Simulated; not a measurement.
# Be2− (doublet): one geometry, many settings at distance Be1–Be2 = 1.935 Å

Aim: run Be2− (doublet) at one geometry under a spread of methods and options, and see what each costs and gives.

Program: an electronic-structure code, Gaussian basis. Level of theory: the settings change from run to run. These are calculated values, not measurements.

10 further runs of the same task are left out: 7 that didn't finish, 3 set aside as unsound or not needed.

## (1) The geometry

The geometry derives from a PBE0/def2-TZVPD stationary point (not a proven minimum). One bond is set to the value named and the two fragments are kept rigid.

2 atoms, charge -1, spin multiplicity 2.

Atoms are counted from 1 here; the program's logs count them from 0.

No contacts short enough for the rule that draws bonds.

Coordinates:

```xyz
2
charge -1, multiplicity 2
Be    0.0000    0.0000    0.0000
Be    0.0000    0.0000    1.9350
```

## (2) CASCI(5,6)/STO-3G

Contents of in.yaml:

```yaml
crystal:
  periodic: [false, false, false]
  atoms:
    - {symbol: Be, position_ang: [0.000000, 0.000000, 0.000000]}
    - {symbol: Be, position_ang: [0.000000, 0.000000, 1.935000]}
basis:
  gaussian: {orbitals: STO-3G}
total_charge: -1
magnetization: {spin_polarized: false, initial_magnetization: 1}
correlation: {active_space: {window: {electrons: 5, orbitals: 6}, fixed_orbitals: true}}
accuracy: high
output: {forces: true}
```

Command:

```sh
$ dft run in.yaml --threads 1 --pin off --events-out ev --progress --plain --max-ram 2393MiB
```

What it wrote:

```text
Functional definition: HF
  name "HF"
  cite "Fock, Z. Phys. 61, 126 (1930) doi:10.1007/BF01340294"
  parent pbe
  exchange = exact_x
  correlation = 0
150 factors; integrals over basis functions are off by at most 3.1e-9 eV
mean field evaluation 1: about -776.4221 eV, gradient 3.9e0 eV
mean field evaluation 2: about -776.4349 eV, gradient 3.8e0 eV
mean field evaluation 4: about -776.5536 eV, gradient 2.7e-1 eV
mean field evaluation 8: about -776.5541 eV, gradient 7.4e-6 eV
mean field evaluation 16: about -776.5546 eV, gradient 3.6e-2 eV
mean field evaluation 32: about -776.4221 eV, gradient 3.9e0 eV
mean field evaluation 64: about -776.5542 eV, gradient 3.0e-2 eV
mean field evaluation 96: about -776.5544 eV, gradient 1.4e-1 eV
mean field evaluation 128: about -776.4814 eV, gradient 1.4e-5 eV
mean field -776.55437854 eV, -28.5378470437 hartree, gradient 8.4e-9 eV, S^2 0.750000; 12 other end points of the search recorded, 0 dependent functions left out
reference -776.55437854 eV, -28.5378470437 hartree; 5, 4 occupied and 5, 6 virtual orbitals, 150 factors
state -778.74537693 eV, -28.6183647497 hartree
the calculation of the forces begins
Total energy: -778.74537693 eV, -28.6183647497 hartree
Atom 0 at     0.000000     0.000000     0.000000 Å, force     0.000000    -0.000000    -1.515568 eV/Å
Atom 1 at     0.000000     0.000000     1.935000 Å, force    -0.000000    -0.000000     1.515568 eV/Å
Dipole moment:     0.184254    -0.000000     0.000000 e Å
```

Wall time 0.15 s (1 thread of Arm Neoverse V2, shared host).

From the report: 76 determinants; active occupations 1.94, 1.72, 0.97, 0.25, 0.08, 0.04.

## (3) CCSD on ROHF/6-31G

Contents of in.yaml:

```yaml
crystal:
  periodic: [false, false, false]
  atoms:
    - {symbol: Be, position_ang: [0.000000, 0.000000, 0.000000]}
    - {symbol: Be, position_ang: [0.000000, 0.000000, 1.935000]}
basis:
  gaussian: {orbitals: 6-31G}
total_charge: -1
magnetization: {spin_polarized: false, initial_magnetization: 1}
correlation: {method: ccsd, electrons: all}
scf: {lower_state_search: off}
output: {forces: true}
```

The command is unchanged.

What it wrote, cut to the lines that bear on the results:

```text
Functional definition: HF
  name "HF"
  cite "Fock, Z. Phys. 61, 126 (1930) doi:10.1007/BF01340294"
  parent pbe
[...]
250 factors; integrals over basis functions are off by at most 2.3e-4 eV
[...]
mean field -791.13089483 eV, -29.0735241372 hartree, gradient 3.3e-6 eV, S^2 0.750000; 0 other end points of the search recorded, 0 dependent functions left out
reference -791.13089483 eV, -29.0735241372 hartree; 5, 4 occupied and 13, 14 virtual orbitals, 250 factors
second order -1.81468869 eV of doubles, -0.01044911 eV of singles
cycle   1  -2.33922716 eV  change   -5.1e-1 eV  update   1.1e-1
[...]
cycle  17  -2.74132257 eV  change    7.0e-8 eV  update   5.4e-8
[...]
Total energy: -793.87221740 eV, -29.1742658835 hartree
Atom 0 at     0.000000     0.000000     0.000000 Å, force     0.000000    -0.000000    -2.017999 eV/Å
Atom 1 at     0.000000     0.000000     1.935000 Å, force     0.000000    -0.000000     2.017999 eV/Å
Dipole moment:     0.000000     0.000000     0.000000 e Å
Checks for a lower state left out: starts, cluster_reference, orbital_swaps, neighbouring_geometries, increment
```

It took 0.3 s on 1 thread of Arm Neoverse V2, shared host.

From the report: correlation -2.7413 eV; T1 0.027; largest double amplitude 0.33.

## (4) HF/STO-3G

Contents of in.yaml:

```yaml
crystal:
  periodic: [false, false, false]
  atoms:
    - {symbol: Be, position_ang: [0.000000, 0.000000, 0.000000]}
    - {symbol: Be, position_ang: [0.000000, 0.000000, 1.935000]}
basis:
  gaussian: {orbitals: STO-3G}
total_charge: -1
magnetization: {spin_polarized: false, initial_magnetization: 1}
hamiltonian: {xc: hf}
accuracy: high
output: {orbitals: {seedname: orbitals}}
```

Launched as before.

What it wrote:

```text
Functional definition: HF
  name "HF"
  cite "Fock, Z. Phys. 61, 126 (1930) doi:10.1007/BF01340294"
  parent pbe
  exchange = exact_x
  correlation = 0
150 factors; integrals over basis functions are off by at most 3.1e-9 eV
mean field evaluation 1: about -776.4221 eV, gradient 3.9e0 eV
mean field evaluation 2: about -776.4349 eV, gradient 3.8e0 eV
mean field evaluation 4: about -776.5536 eV, gradient 2.7e-1 eV
mean field evaluation 8: about -776.5541 eV, gradient 7.4e-6 eV
mean field evaluation 16: about -776.5546 eV, gradient 3.6e-2 eV
mean field evaluation 32: about -776.4221 eV, gradient 3.9e0 eV
mean field evaluation 64: about -776.5036 eV, gradient 2.5e-1 eV
mean field evaluation 96: about -770.2019 eV, gradient 8.4e0 eV
mean field evaluation 128: about -776.5237 eV, gradient 1.3e0 eV
mean field -776.55437854 eV, -28.5378470437 hartree, gradient 8.4e-9 eV, S^2 0.750000; 9 other end points of the search recorded, 0 dependent functions left out
reference -776.55437854 eV, -28.5378470437 hartree; 5, 4 occupied and 5, 6 virtual orbitals, 150 factors
Total energy: -776.55437854 eV, -28.5378470437 hartree
```

It took 0.12 s on 1 thread of Arm Neoverse V2, shared host.

## (5) BCCD/aug-cc-pVDZ

Contents of in.yaml:

```yaml
crystal:
  periodic: [false, false, false]
  atoms:
    - {symbol: Be, position_ang: [0.000000, 0.000000, 0.000000]}
    - {symbol: Be, position_ang: [0.000000, 0.000000, 1.935000]}
basis:
  gaussian: {orbitals: aug-cc-pVDZ, fitting: {mean_field: def2-universal-jkfit}}
total_charge: -1
magnetization: {spin_polarized: false, initial_magnetization: 1}
hamiltonian: {xc: {name: B3LYP}, pseudopotentials: {relativity: none}}
correlation: {method: bccd, electrons: outside_noble_gas}
```

The command is unchanged.

What it wrote, cut to the lines that bear on the results:

```text
Functional definition: B3LYP
  name "B3LYP"
  cite "Stephens, Devlin, Chabalowski & Frisch, J. Phys. Chem. 98, 11623 (1994) doi:10.1021/j100096a001"
  cite "Becke, Phys. Rev. A 38, 3098 (1988) doi:10.1103/PhysRevA.38.3098"
  cite "Lee, Yang & Parr, Phys. Rev. B 37, 785 (1988) doi:10.1103/PhysRevB.37.785"
  cite "Vosko, Wilk & Nusair, Can. J. Phys. 58, 1200 (1980) doi:10.1139/p80-159"
[...]
102 factors; integrals over basis functions are off by at most 4.3e-1 eV
[...]
mean field -799.02150020 eV, -29.3634985362 hartree, gradient 9.1e-6 eV, S^2 0.750000; 16 other end points of the search recorded, 0 dependent functions left out
[...]
unrestricted determinant -793.15943905 eV, -29.1480717622 hartree, S^2 1.6578
2 core orbitals not correlated: weight in the atoms' cores, before any rotation towards them, 1.000 or more for the frozen orbitals, at most 0.000 for the correlated occupied ones
reference -792.07677161 eV, -29.1082844678 hartree; 3, 2 occupied and 41, 42 virtual orbitals, 102 factors
second order -2.46270574 eV of doubles, -0.13018902 eV of singles
cycle   1  -2.93925396 eV  change   -3.5e-1 eV  update   1.1e-1
[...]
cycle  13  -3.22649578 eV  change   -3.0e-6 eV  update   4.5e-6
Total energy: -795.30326739 eV, -29.2268560006 hartree
```

Run time: 7 s. Hardware: 1 thread of Arm Neoverse V2, shared host.

From the report: correlation -3.2265 eV; largest double amplitude 0.21.

## (6) CCSDT on UHF/def2-TZVP

Contents of in.yaml:

```yaml
crystal:
  periodic: [false, false, false]
  atoms:
    - {symbol: Be, position_ang: [0.000000, 0.000000, 0.000000]}
    - {symbol: Be, position_ang: [0.000000, 0.000000, 1.935000]}
basis:
  gaussian: {orbitals: def2-TZVP}
total_charge: -1
magnetization: {spin_polarized: true, initial_magnetization: 1}
correlation: {method: ccsdt, electrons: all, diis_vectors: 12}
```

Same command.

What it wrote, cut to the lines that bear on the results:

```text
Functional definition: HF
  name "HF"
  cite "Fock, Z. Phys. 61, 126 (1930) doi:10.1007/BF01340294"
  parent pbe
[...]
552 factors; integrals over basis functions are off by at most 1.5e-7 eV
[...]
mean field -793.02673429 eV, -29.1431949523 hartree, gradient 2.0e-6 eV, S^2 1.643959; 34 other end points of the search recorded, 0 dependent functions left out
determinant -793.02673429 eV, -29.1431949523 hartree, with singles and doubles -796.85762894 eV, -29.2839777340 hartree
determinant -792.68537002 eV, -29.1306500470 hartree, with singles and doubles -796.53119345 eV, -29.2719814510 hartree
determinant -792.49797334 eV, -29.1237633459 hartree, with singles and doubles -796.14934374 eV, -29.2579487329 hartree
determinant -792.28165906 eV, -29.1158139428 hartree, with singles and doubles -796.65052841 eV, -29.2763669301 hartree
[...]
determinant -790.66912524 eV, -29.0565544177 hartree, with singles and doubles -794.09372000 eV, -29.1824059539 hartree
determinant -789.79525633 eV, -29.0244403276 hartree, with singles and doubles -793.97082200 eV, -29.1778895356 hartree
determinant -793.02673429 eV, -29.1431949523 hartree, with singles and doubles -796.89850039 eV, -29.2854797320 hartree
determinant -792.68537002 eV, -29.1306500470 hartree, with singles and doubles -796.61812520 eV, -29.2751761341 hartree
determinant -792.28165906 eV, -29.1158139428 hartree, with singles and doubles -796.65055249 eV, -29.2763678150 hartree
determinant -792.22070286 eV, -29.1135738435 hartree, with singles and doubles -796.93428963 eV, -29.2867949624 hartree
reference -793.02673429 eV, -29.1431949523 hartree; 5, 4 occupied and 33, 34 virtual orbitals, 552 factors
second order -2.89820455 eV of doubles, -0.00000000 eV of singles
cycle   1  -3.42676622 eV  change   -5.3e-1 eV  update   8.7e-2
[...]
cycle  29  -4.18019117 eV  change   -4.0e-7 eV  update   2.8e-7
Total energy: -797.20692546 eV, -29.2968141443 hartree
```

Wall time 14 s (1 thread of Arm Neoverse V2, shared host).

From the report: ⟨S²⟩ of the determinant 1.644 (pure doublet: 0.75); correlation -4.1802 eV; T1 0.133; largest double amplitude 0.27. The determinant is far from a pure spin state, so its energy mixes those of several spin states (harmless only where they are near-degenerate, as at dissociation).

## (7) CCSDT(Q)/B/def2-mTZVP

Contents of in.yaml:

```yaml
crystal:
  periodic: [false, false, false]
  atoms:
    - {symbol: Be, position_ang: [0.000000, 0.000000, 0.000000]}
    - {symbol: Be, position_ang: [0.000000, 0.000000, 1.935000]}
basis:
  gaussian: {orbitals: def2-mTZVP}
total_charge: -1
magnetization: {spin_polarized: true, initial_magnetization: 1}
hamiltonian: {xc: {name: r2SCAN}}
correlation: {method: ccsdt_q_b, electrons: all}
output: {forces: true}
```

Same command.

What it wrote, cut to the lines that bear on the results:

```text
Functional definition: r2SCAN
  name "r2SCAN"
  cite "Furness, Kaplan, Ning, Perdew & Sun, J. Phys. Chem. Lett. 11, 8208 (2020) doi:10.1021/acs.jpclett.0c02405"
  cite "Furness, Kaplan, Ning, Perdew & Sun, J. Phys. Chem. Lett. 11, 9248 (2020) doi:10.1021/acs.jpclett.0c03077"
  parent r2scan
[...]
460 factors; integrals over basis functions are off by at most 1.5e-7 eV
[...]
mean field -798.06289085 eV, -29.3282702921 hartree, gradient 6.3e-7 eV, S^2 1.391281; 12 other end points of the search recorded, 0 dependent functions left out
reference -792.69966353 eV, -29.1311753235 hartree; 5, 4 occupied and 17, 18 virtual orbitals, 460 factors
second order -1.80674015 eV of doubles, -0.08662680 eV of singles
cycle   1  -2.28431026 eV  change   -3.9e-1 eV  update   8.3e-2
[...]
cycle  36  -2.86173514 eV  change  -9.7e-10 eV  update   3.2e-8
perturbative correction -0.01373156 eV, -0.0005046257 hartree
[...]
Total energy: -795.57513023 eV, -29.2368467757 hartree
Atom 0 at     0.000000     0.000000     0.000000 Å, force    -0.000000     0.000000    -2.048951 eV/Å
Atom 1 at     0.000000     0.000000     1.935000 Å, force     0.000000    -0.000000     2.048951 eV/Å
Dipole moment:     0.000000     0.000000     0.001062 e Å
```

It took 36 s on 1 thread of Arm Neoverse V2, shared host; peak memory 0.28 GiB.

From the report: ⟨S²⟩ of the determinant 1.391 (pure doublet: 0.75); correlation -2.8755 eV; T1 0.100; largest double amplitude 0.21. The determinant is far from a pure spin state, so its energy mixes those of several spin states (harmless only where they are near-degenerate, as at dissociation). The orbitals are Kohn-Sham ones, so correlation energy and T1 don't compare with those on Hartree-Fock orbitals.

## (8) The runs in one table

```
                                     level         correlated  functions  energy (eV)    time
                         CASCI(5,6)/STO-3G                            10    -778.7454  0.15 s
                        CCSD on ROHF/6-31G                all         18    -793.8722   0.3 s
                                 HF/STO-3G                            10    -776.5544  0.12 s
      BCCD/aug-cc-pVDZ (on B3LYP orbitals)  outside noble gas         46    -795.3033     7 s
                    CCSDT on UHF/def2-TZVP                all         38    -797.2069    14 s
CCSDT(Q)/B/def2-mTZVP (on r2SCAN orbitals)                all         22    -795.5751    36 s
```

## (9) Outcome

| quantity | value |
| --- | --- |
| runs | 6 |
| quickest | HF/STO-3G, 0.12 s |
| slowest | CCSDT(Q)/B/def2-mTZVP (on r2SCAN orbitals), 36 s |

Total energies in different bases, with other cores or another treatment of relativity can't be set against each other. CCSDT(Q)/B/def2-mTZVP (on r2SCAN orbitals) took 296 times as long as HF/STO-3G; the jobs differ in more than the method.
